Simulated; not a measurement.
# Mo (111): surface energy and levels

This session takes Mo and sets out to cut the (111) surface, relax it and get its surface energy and levels.

Program: an electronic-structure code. Level of theory: DFT LDA, scalar-relativistic, plane waves, PAW. These are calculated values, not measurements.

2 further runs of the same task are left out: 2 set aside as unsound or not needed.

### Step 1. Starting point

The structure is cubic, space group Im-3m (No. 229). The conventional cell has a = 3.111 Å, b = 3.111 Å, c = 3.111 Å, α = 90.00°, β = 90.00°, γ = 90.00°. Mo (site symmetry m-3m) has 8 Mo at 2.69 Å as nearest neighbours.

Coordinates:

```cif
data_structure
_symmetry_space_group_name_H-M 'Im-3m'
_symmetry_Int_Tables_number 229
_cell_length_a 3.1113
_cell_length_b 3.1113
_cell_length_c 3.1113
_cell_angle_alpha 90.000
_cell_angle_beta 90.000
_cell_angle_gamma 90.000
_cell_volume 30.12
loop_
_atom_site_label
_atom_site_type_symbol
_atom_site_symmetry_multiplicity
_atom_site_Wyckoff_symbol
_atom_site_fract_x
_atom_site_fract_y
_atom_site_fract_z
_atom_site_occupancy
Mo1 Mo 2 a 0.00000 0.00000 0.00000 1
```

It is the result of an earlier relaxation at this level (volume 15.06 Å³/atom; gap on the mesh: none (metal)).

### Step 2. Bulk reference on the slab's mesh

input.yaml reads:

```yaml
crystal:
  lattice:
    - [4.4000774537, 0.0, 0.0]
    - [-2.2000387269, 3.8105788535, 0.0]
    - [2.2000387269, 1.2701929512, 0.8981620492]
  atoms:
    - { symbol: Mo, position: [0.0, 0.0, 0.0] }
basis:
  ecutwfc: 420
kpoints:
  mp_grid: { grid: [9, 9, 37] }
hamiltonian:
  xc: lda
scf:
  occupations: { method: gaussian, width: 0.1 }
output:
  forces: true
  stress: true
  eigenvalues: true
  write_density: true
  write_potential: true
  elf: true
  volumetric_format: npy
```

The run is started by

```console
$ dft run input.yaml --threads 2 --pin off --max-ram 5120MiB --backend cpu --events-out ev --progress --plain --runs-dir out
```

What it wrote:

```text
[... 27 lines left out ...]
SCF 1 converged in 6 iterations: F = -4842.863145 eV  dr2 = 1.53e-8
SCF converged after 6 iterations
Free energy (F): -4842.863145 eV
Harris-Foulkes:  -4842.863145 eV  (|F-HF|=1.20e-8)
Internal energy: -4842.860680 eV  (E = F + TS)
E sigma→0 (E₀):  -4842.861913 eV
Entropy (-TS):   -0.002465 eV (-2.465 meV/atom)
Fermi energy:    21.776539 eV
--- Per-component energies (eV) ---
  E_band       = -45.654514
  E_kinetic    = 442.891980
  E_local      = -762.519354  (includes V_loc(G=0)·N_el)
  E_nonlocal   = 147.886157
  E_hartree    = 251.592978
  E_xc         = -183.049962
  E_vxc        = -229.483505  (∫ρ·V_xc dr)
  E_paw        = -3089.532945  (= ΣΔE_a)
  E_vpaw       = -147.612965  (= ΣTr[D̂ρ^β])
  E_aug_tail   = 0.000032  (compensation charges beyond the density's cutoff)
  E_ewald      = -1650.602382
  E_core_change = 0.472816  (= ΣΔE_core)
  E_smearing   = -0.002465  (= −TS)
  E_closure    = 0.000000  (closes the sum)
  Σ components = -4842.863145   (vs F -4842.863145, Δ=0.00e0)
--- Forces (eV/Å), atoms counted from 1 ---
  atom   1  Mo     0.00000000     0.00000000     0.00000000
  max |Σ_I F_I| component: 9.86e-32 eV/Å
--- Stress (GPa, compression-positive) ---
       -0.018890       0.219508       0.108056
        0.219508      -0.272356       0.062386
        0.108056       0.062386       0.020044
  P = ⅓ Tr σ = -0.0904 GPa (-0.904 kbar)
--- Band table (eV; the first three rows and the last of 835) ---
  k-point 0: bands = ["-39.4019", "-12.6215", "-12.6190", "-12.6189", "14.3829", "20.3027", "20.3046", "20.3053", "23.4424", "23.4431", "36.5137"]
  k-point 1: bands = ["-39.3890", "-12.7010", "-12.6271", "-12.6271", "14.5855", "20.2183", "20.2190", "20.5311", "23.3603", "23.3610", "36.6452"]
  k-point 2: bands = ["-39.3526", "-12.9171", "-12.6523", "-12.6523", "15.1506", "19.9491", "19.9498", "21.2233", "23.2249", "23.2256", "37.0360"]
  k-point 834: bands = ["-39.0874", "-14.1793", "-13.1396", "-12.6706", "16.3312", "18.3180", "22.3203", "23.2760", "25.1931", "26.7741", "33.8461"]
```

Wall time 2.6 s (2 threads of AMD EPYC 9R45 (Zen 5), shared host); peak memory 0.48 GiB.

The bulk reference has the slab's in-plane cell, mesh and smearing. Its energy with the smearing taken to zero: -4842.8619 eV/atom.

### Step 3. Cutting the (111) slab

Planes are indexed in the bulk's conventional cell (Im-3m (No. 229)), a = 3.111 Å, b = 3.111 Å, c = 3.111 Å, α = 90.00°, β = 90.00°, γ = 90.00°.

The slab is a (111) slab, 12.6 Å thick as cut, with 15 Å of vacuum; its outer planes are Mo (top) and Mo (bottom).

The slab as cut. Layers, bottom to top:

| plane | atoms per cell | height over the lowest (Å) |
| --- | --- | --- |
| 1 | Mo | 0.00 |
| 2 | Mo | 0.90 |
| 3 | Mo | 1.80 |
| 4 | Mo | 2.69 |
| 5 | Mo | 3.59 |
| 6 | Mo | 4.49 |
| 7 | Mo | 5.39 |
| 8 | Mo | 6.29 |
| 9 | Mo | 7.19 |
| 10 | Mo | 8.08 |
| 11 | Mo | 8.98 |
| 12 | Mo | 9.88 |
| 13 | Mo | 10.78 |
| 14 | Mo | 11.68 |
| 15 | Mo | 12.57 |

### Step 4. The slab as cut, atoms at the bulk's places

A dipole layer in the vacuum cancels the field that periodic copies would set up if the slab's two faces differ.

input.yaml reads:

```yaml
crystal:
  lattice:
    - [4.4000774537, 0.0, 0.0]
    - [-2.2000387269, 3.8105788535, 0.0]
    - [0.0, 0.0, 27.5742686887]
  atoms:
    - { symbol: Mo, position: [0.6666666667, 0.3333333333, 0.2719927076] }
    - { symbol: Mo, position: [0.3333333333, 0.6666666667, 0.3045651779] }
    - { symbol: Mo, position: [0.0, 0.0, 0.3371376483] }
    - { symbol: Mo, position: [0.6666666667, 0.3333333333, 0.3697101186] }
    - { symbol: Mo, position: [0.3333333333, 0.6666666667, 0.402282589] }
    - { symbol: Mo, position: [0.0, 0.0, 0.4348550593] }
    - { symbol: Mo, position: [0.6666666667, 0.3333333333, 0.4674275297] }
    - { symbol: Mo, position: [0.3333333333, 0.6666666667, 0.5] }
    - { symbol: Mo, position: [0.0, 0.0, 0.5325724703] }
    - { symbol: Mo, position: [0.6666666667, 0.3333333333, 0.5651449407] }
    - { symbol: Mo, position: [0.3333333333, 0.6666666667, 0.597717411] }
    - { symbol: Mo, position: [0.0, 0.0, 0.6302898814] }
    - { symbol: Mo, position: [0.6666666667, 0.3333333333, 0.6628623517] }
    - { symbol: Mo, position: [0.3333333333, 0.6666666667, 0.6954348221] }
    - { symbol: Mo, position: [0.0, 0.0, 0.7280072924] }
basis:
  ecutwfc: 420
kpoints:
  mp_grid: { grid: [9, 9, 1] }
hamiltonian:
  xc: lda
scf:
  occupations: { method: gaussian, width: 0.1 }
output:
  forces: true
  stress: true
  eigenvalues: true
efield:
  axis: 3
  dipole_correction: true
```

The run is started by

```console
$ dft run input.yaml --threads 2 --pin off --max-ram 5120MiB --backend cpu --events-out ev --progress --plain --runs-dir out
```

What it wrote:

```text
Warning: RAYON_NUM_THREADS=2 ignored (pool sized by the plan → 2); use --threads N
Engine: dft, x86_64-unknown-linux-gnu
Pseudopotentials: kind: paw
Pseudopotential: Mo, paw, valence charge 14, recommended cutoff 420 eV (normal), Mo.paw
Functional definition: SPW92
  exchange = slater_x
  correlation = pw_c
Crystal: 15 atoms, lattice volume = 462.333 Å³
Basis set: ecut = 420 eV, 9051 PW (Γ)
Bands: 126, of which v1, the nominal top of the filled ones, is band 105 counted from 1 (104 counted from 0)
Symmetry: 6 space group operations
k-points: 12 of 81 (time reversal used)
Non-local potential: Mo, projectors of the file, l = 0: 3, l = 1: 2, l = 2: 2, l = 3: 1
PAW form: soft (Blöchl's): semilocal exchange-correlation on the pseudo side does not see the compensation charge
PAW frozen core: Mo, regenerated for the run's functional, and the local potential with it (the file was generated under x = pbe(κ = 0.804, μ = 0.2195149727645171), c = pbe(β = 0.06672455060314922))
PAW one-centre angular grid: Mo, 590 points (default); XC on 64 Gauss nodes
Initial density: superposition of atomic densities (neutral atoms: chi_scale 0, normalization atom), corrected by the library's trained network
Initial wavefunctions: pseudopotential atomic-orbital guess
Functional: x = slater, c = lda
SCF iter   1: F=—  HF=-72634.919969 eV  |F-HF|=—  |Δ(HF+E_count)|=         —  Δρ=9.28e-3  dr2=4.72e0  ethr=1.77e-3  p=0.000 e·Å  D=3.41e-13 V/Å  ΔV_dip=-0.00 eV  dr2_dipole=9.27e-8  V_vac-E_F(+/−)=3.84/3.84 eV  ⟨swp⟩=9.3  Hψ=7293  notcnv=0
efield: sawtooth ramp at fractional position 0.9500 (placed from the atoms, in the widest stretch of the axis that holds none; the zero of the levels goes with the place), width 0.1000; the density the first Hamiltonian is built on has a dipole p = 0.000 e·Å; the dipole correction subtracts the counter field D = 3.41e-13 V/Å, which shifts the + side's vacuum level by -0.00 eV against the − side's; the planar-averaged density in the ramp window peaks in size at 1.3e-4 e/Å³
preconditioner: auto → LDOS  [metal: Δε(μ)=0.025 eV  Ē_g=3.956 eV  σ=0.100 eV  W_gap=0.14  n_scr=110 (ndim 8)  ℏωp=16.4 eV  f_vac=0.443  D(μ)=12.55/eV (n_scr^D=96)  β→1.0]
SCF iter   2: F=—  HF=-72634.839286 eV  |F-HF|=—  |Δ(HF+E_count)|=   8.07e-2  Δρ=3.72e-3  dr2=1.34e-1  ethr=1.77e-3  p=0.000 e·Å  D=4.97e-7 V/Å  ΔV_dip=-0.00 eV  dr2_dipole=1.17e-7  V_vac-E_F(+/−)=3.90/3.90 eV  ⟨swp⟩=1.2  Hψ=1742  notcnv=0  defer=5
SCF iter   3: F=—  HF=-72634.833259 eV  |F-HF|=—  |Δ(HF+E_count)|=   6.03e-3  Δρ=2.79e-3  dr2=8.24e-2  ethr=6.38e-5  p=-0.000 e·Å  D=-1.47e-7 V/Å  ΔV_dip=0.00 eV  dr2_dipole=1.29e-9  V_vac-E_F(+/−)=3.92/3.92 eV  ⟨swp⟩=2.8  Hψ=2087  notcnv=0  defer=26
SCF iter   4: F=—  HF=-72634.824740 eV  |F-HF|=—  |Δ(HF+E_count)|=   8.52e-3  Δρ=2.53e-4  dr2=1.80e-3  ethr=3.93e-5  p=-0.000 e·Å  D=-6.13e-9 V/Å  ΔV_dip=0.00 eV  dr2_dipole=1.13e-9  V_vac-E_F(+/−)=3.93/3.93 eV  ⟨swp⟩=2.1  Hψ=1888  notcnv=0  defer=26
SCF iter   5: F=—  HF=-72634.824507 eV  |F-HF|=—  |Δ(HF+E_count)|=   2.33e-4  Δρ=1.53e-4  dr2=2.90e-4  ethr=8.56e-7  p=0.000 e·Å  D=3.29e-8 V/Å  ΔV_dip=-0.00 eV  dr2_dipole=1.31e-11  V_vac-E_F(+/−)=3.94/3.94 eV  ⟨swp⟩=2.7  Hψ=2146  notcnv=0  defer=26
SCF iter   6: F=—  HF=-72634.824494 eV  |F-HF|=—  |Δ(HF+E_count)|=   1.31e-5  Δρ=3.77e-5  dr2=2.73e-5  ethr=1.38e-7  p=0.000 e·Å  D=5.35e-8 V/Å  ΔV_dip=-0.00 eV  dr2_dipole=1.26e-12  V_vac-E_F(+/−)=3.95/3.95 eV  ⟨swp⟩=2.0  Hψ=1875  notcnv=0  defer=26
SCF iter   7: F=—  HF=-72634.825752 eV  |F-HF|=—  |Δ(HF+E_count)|=   1.26e-3  Δρ=1.99e-5  dr2=4.20e-6  ethr=1.30e-8  p=0.000 e·Å  D=2.89e-8 V/Å  ΔV_dip=-0.00 eV  dr2_dipole=1.14e-12  V_vac-E_F(+/−)=3.95/3.95 eV  ⟨swp⟩=3.2  Hψ=2347  notcnv=0  defer=7
SCF iter   8: F=—  HF=-72634.825753 eV  |F-HF|=—  |Δ(HF+E_count)|=   2.81e-7  Δρ=1.13e-5  dr2=1.45e-6  ethr=2.00e-9  p=0.000 e·Å  D=2.41e-8 V/Å  ΔV_dip=-0.00 eV  dr2_dipole=2.97e-13  V_vac-E_F(+/−)=3.95/3.95 eV  ⟨swp⟩=2.8  Hψ=2095  notcnv=0  defer=7
SCF iter   9: F=—  HF=-72634.825753 eV  |F-HF|=—  |Δ(HF+E_count)|=   3.05e-8  Δρ=4.38e-6  dr2=1.98e-7  ethr=6.90e-10  p=0.000 e·Å  D=1.18e-8 V/Å  ΔV_dip=-0.00 eV  dr2_dipole=2.04e-14  V_vac-E_F(+/−)=3.95/3.95 eV  ⟨swp⟩=2.3  Hψ=1905  notcnv=0  defer=7
SCF iter  10: F=-72634.825753 eV  HF=-72634.825753 eV  |F-HF|=7.13e-10  |Δ(HF+E_count)|=   4.07e-8  Δρ=1.14e-6  dr2=1.09e-8  ethr=4.76e-11  p=0.000 e·Å  D=5.34e-11 V/Å  ΔV_dip=-0.00 eV  dr2_dipole=1.50e-13  V_vac-E_F(+/−)=3.95/3.95 eV  ⟨swp⟩=13.6  Hψ=6743  notcnv=0
SCF 1 converged in 10 iterations: F = -72634.825753 eV  dr2 = 1.09e-8
SCF converged after 10 iterations
Free energy (F): -72634.825753 eV
Harris-Foulkes:  -72634.825753 eV  (|F-HF|=7.13e-10)
Internal energy: -72634.762692 eV  (E = F + TS)
E sigma→0 (E₀):  -72634.794223 eV
Entropy (-TS):   -0.063060 eV (-4.204 meV/atom)
Fermi energy:    8.625581 eV
Dipole field:    D = -0.000000 V/Å  (p = -0.000001 e·Å, saw-weighted, corrected)
Work function:   Φ+ = 3.9528 eV   Φ− = 3.9528 eV
Levels:          The Fermi level and band energies are counted from a zero that moves with the ramp; work functions are not
--- Per-component energies (eV) ---
  E_band       = -3409.126859
  E_kinetic    = 6620.590781
  E_local      = -296722.526918  (includes V_loc(G=0)·N_el)
  E_nonlocal   = 2224.754719
  E_hartree    = 145052.836815
  E_xc         = -2730.662557
  E_vxc        = -3422.530543  (∫ρ·V_xc dr)
  E_paw        = -46343.552803  (= ΣΔE_a)
  E_vpaw       = -2215.081405  (= ΣTr[D̂ρ^β])
  E_aug_tail   = 0.000487  (compensation charges beyond the density's cutoff)
  E_efield     = 0.000000  (sawtooth field / dipole correction)
  E_vefield    = 0.000000  (∫n·V_field dr)
  E_ewald      = 119256.704540
  E_core_change = 7.092243  (= ΣΔE_core)
  E_smearing   = -0.063060  (= −TS)
  E_closure    = 0.000000  (closes the sum)
  Σ components = -72634.825753   (vs F -72634.825753, Δ=0.00e0)
--- Forces (eV/Å), atoms counted from 1 ---
  atom   1  Mo     0.00000000     0.00000000     2.39003149
  atom   2  Mo     0.00000000     0.00000000    -0.08577785
  atom   3  Mo    -0.00000000    -0.00000000    -1.06952203
  atom   4  Mo    -0.00000000    -0.00000000    -1.03752484
  atom   5  Mo    -0.00000000    -0.00000000    -0.18707332
  atom   6  Mo    -0.00000000     0.00000000    -0.03069678
  atom   7  Mo     0.00000000     0.00000000    -0.10103243
  atom   8  Mo    -0.00000000    -0.00000000    -0.00000001
  atom   9  Mo    -0.00000000    -0.00000000     0.10103241
  atom  10  Mo     0.00000000     0.00000000     0.03069701
  atom  11  Mo     0.00000000     0.00000000     0.18707326
  atom  12  Mo     0.00000000     0.00000000     1.03752487
  atom  13  Mo     0.00000000     0.00000000     1.06952183
  atom  14  Mo    -0.00000000     0.00000000     0.08577790
  atom  15  Mo    -0.00000000    -0.00000000    -2.39003121
  max |Σ_I F_I| component: 2.93e-7 eV/Å
--- Stress (GPa, compression-positive) ---
       -4.819699      -0.000000       0.000000
       -0.000000      -4.819699      -0.000000
        0.000000      -0.000000      -3.731069
  P = ⅓ Tr σ = -4.4568 GPa (-44.568 kbar)
--- Band table (eV; the first three rows and the last of 12) ---
  k-point 0: bands = ["-52.5086", "-52.4610", "-52.3707", "-52.2898", "-52.2496", "-52.2271", "-52.1675", "-52.1608", "-52.1405", "-52.0995", "-52.0718", "-52.0568", "-52.0143", "-51.9035", "-51.9031", "-26.9180", "-26.9081", "-26.8821", "-26.8821", "-26.8791", "-26.8791", "-26.8438", "-26.8438", "-26.8415", "-26.8415", "-26.7650", "-26.7645", "-26.7645", "-26.6725", "-26.6673", "-26.6673", "-26.6658", "-26.5510", "-26.5193", "-26.5193", "-26.4124", "-26.4080", "-26.4080", "-26.3037", "-26.2785", "-26.2635", "-26.2635", "-26.1273", "-26.1194", "-26.1194", "-26.0822", "-25.9964", "-25.9829", "-25.9829", "-25.9661", "-25.9653", "-25.8641", "-25.8641", "-25.7967", "-25.7726", "-25.7726", "-25.7032", "-25.7032", "-25.7017", "-25.7017", "1.5457", "2.2748", "3.1018", "3.1018", "3.2794", "3.6854", "3.6854", "4.3600", "4.5335", "4.5335", "4.9205", "4.9646", "5.3567", "5.4191", "5.4191", "5.5076", "5.5076", "5.5173", "5.5173", "5.7365", "5.8337", "5.8337", "5.8728", "5.8896", "5.8896", "6.1410", "6.1441", "6.1441", "6.2394", "6.2394", "6.4281", "6.4281", "6.5190", "6.7732", "6.8052", "6.8052", "7.0596", "7.0596", "7.3499", "7.3499", "7.3522", "7.3522", "7.4211", "7.9574", "7.9689", "8.6372", "9.0858", "9.8703", "9.8703", "9.8733", "9.8733", "10.1683", "10.1719", "10.1719", "10.2025", "10.2025", "10.3258", "10.3258", "10.4710", "10.5325", "10.5325", "10.8157", "10.8157", "11.0143", "11.0143", "11.0237"]
  k-point 1: bands = ["-52.4970", "-52.4505", "-52.3620", "-52.2840", "-52.2484", "-52.2285", "-52.1715", "-52.1639", "-52.1446", "-52.1033", "-52.0721", "-52.0595", "-52.0223", "-51.9096", "-51.9092", "-27.0179", "-26.9889", "-26.9525", "-26.9516", "-26.9300", "-26.9250", "-26.8493", "-26.8332", "-26.7943", "-26.7687", "-26.7395", "-26.7228", "-26.7164", "-26.6908", "-26.6751", "-26.6353", "-26.6031", "-26.5565", "-26.4965", "-26.4963", "-26.4100", "-26.3906", "-26.3410", "-26.3216", "-26.2854", "-26.2498", "-26.2061", "-26.1251", "-26.1120", "-26.1104", "-26.0650", "-26.0078", "-25.9807", "-25.9785", "-25.9671", "-25.9509", "-25.8699", "-25.8634", "-25.8182", "-25.7972", "-25.7739", "-25.7309", "-25.7223", "-25.7026", "-25.7011", "1.7304", "2.4338", "3.2143", "3.2396", "3.3645", "3.7800", "3.7947", "4.2484", "4.4978", "4.6280", "4.7877", "4.8063", "4.8760", "5.0841", "5.3372", "5.3379", "5.3554", "5.4487", "5.5768", "5.6186", "5.6698", "5.8329", "5.8553", "5.8972", "5.9384", "6.0854", "6.3081", "6.3696", "6.4731", "6.5920", "6.6447", "6.7023", "6.8084", "6.8588", "6.8820", "6.9512", "7.0782", "7.1461", "7.2862", "7.4671", "7.4870", "7.5220", "7.6030", "8.0121", "8.0318", "8.6857", "9.0900", "9.6188", "9.7863", "9.7917", "9.8025", "9.8857", "9.9550", "10.0917", "10.1706", "10.2422", "10.3422", "10.3838", "10.4669", "10.5054", "10.5110", "10.5276", "10.6806", "10.7805", "10.8605", "10.8929"]
  k-point 2: bands = ["-52.4640", "-52.4207", "-52.3375", "-52.2690", "-52.2476", "-52.2338", "-52.1829", "-52.1739", "-52.1543", "-52.1171", "-52.0722", "-52.0621", "-52.0433", "-51.9263", "-51.9260", "-27.1441", "-27.0630", "-27.0588", "-27.0225", "-26.9783", "-26.9546", "-26.9176", "-26.8949", "-26.8321", "-26.7715", "-26.7373", "-26.7240", "-26.6522", "-26.6300", "-26.5830", "-26.5577", "-26.5171", "-26.4787", "-26.4568", "-26.4355", "-26.3733", "-26.3527", "-26.3438", "-26.2923", "-26.2643", "-26.2132", "-26.1634", "-26.1240", "-26.0888", "-26.0870", "-26.0428", "-26.0132", "-25.9756", "-25.9682", "-25.9467", "-25.9323", "-25.9148", "-25.8894", "-25.8632", "-25.8323", "-25.7780", "-25.7742", "-25.7561", "-25.7010", "-25.6994", "2.2497", "2.8758", "3.5429", "3.5615", "3.6332", "4.0005", "4.0246", "4.1158", "4.1799", "4.4308", "4.5710", "4.6733", "4.7885", "4.9029", "4.9664", "5.1976", "5.1976", "5.3310", "5.4130", "5.5056", "5.6382", "5.7291", "5.7701", "5.8538", "6.0353", "6.2910", "6.3440", "6.6206", "6.6756", "6.7720", "6.7820", "6.8866", "6.9766", "7.0095", "7.0252", "7.2198", "7.2900", "7.3182", "7.6866", "7.7592", "7.8390", "7.9859", "8.0910", "8.2293", "8.3954", "8.8705", "8.8931", "9.0364", "9.3027", "9.4318", "9.5507", "9.6558", "9.7701", "9.8183", "9.9011", "9.9863", "10.0625", "10.1544", "10.2256", "10.3074", "10.4210", "10.4618", "10.5202", "10.6197", "10.7207", "10.7320"]
  k-point 11: bands = ["-52.3027", "-52.2897", "-52.2897", "-52.2853", "-52.2516", "-52.2516", "-52.2202", "-52.2202", "-52.1631", "-52.1591", "-52.1591", "-52.0382", "-52.0379", "-51.9865", "-51.9865", "-27.1488", "-27.1428", "-27.1428", "-27.0254", "-27.0095", "-27.0095", "-26.9474", "-26.9474", "-26.9438", "-26.9387", "-26.9042", "-26.9042", "-26.6559", "-26.6559", "-26.4534", "-26.4345", "-26.3965", "-26.3965", "-26.3551", "-26.3551", "-26.3075", "-26.2717", "-26.2717", "-26.2254", "-26.1667", "-26.1667", "-26.1432", "-26.1196", "-26.1196", "-26.0623", "-26.0520", "-26.0098", "-26.0098", "-25.9795", "-25.9442", "-25.9442", "-25.8977", "-25.8523", "-25.8523", "-25.7991", "-25.7865", "-25.7865", "-25.7514", "-25.7230", "-25.7230", "3.6843", "3.6897", "3.6897", "4.0480", "4.0480", "4.0541", "4.2587", "4.2772", "4.2772", "4.5217", "4.5217", "4.6952", "4.9936", "5.2180", "5.2180", "5.6217", "5.6217", "5.6400", "5.6721", "5.6721", "5.8305", "6.0081", "6.0081", "6.0171", "6.0920", "6.3449", "6.3449", "6.4547", "6.4547", "6.6853", "6.7611", "6.7611", "6.8623", "6.9008", "6.9008", "7.0086", "7.2213", "7.2213", "7.5496", "7.6654", "7.6654", "7.9429", "8.0129", "8.3619", "8.3619", "8.9309", "8.9608", "9.0184", "9.0184", "9.1857", "9.1857", "9.2272", "9.3618", "9.4112", "9.4112", "9.4801", "9.4801", "9.6078", "9.6078", "9.7143", "9.9359", "9.9359", "10.3404", "10.4266", "10.8934", "10.8934"]
```

Run time: 13 s. Hardware: 2 threads of AMD EPYC 9R45 (Zen 5), shared host; peak memory 1.2 GiB.

This gives work function 3.95 eV.

(Part 1 of 2 ends here.)
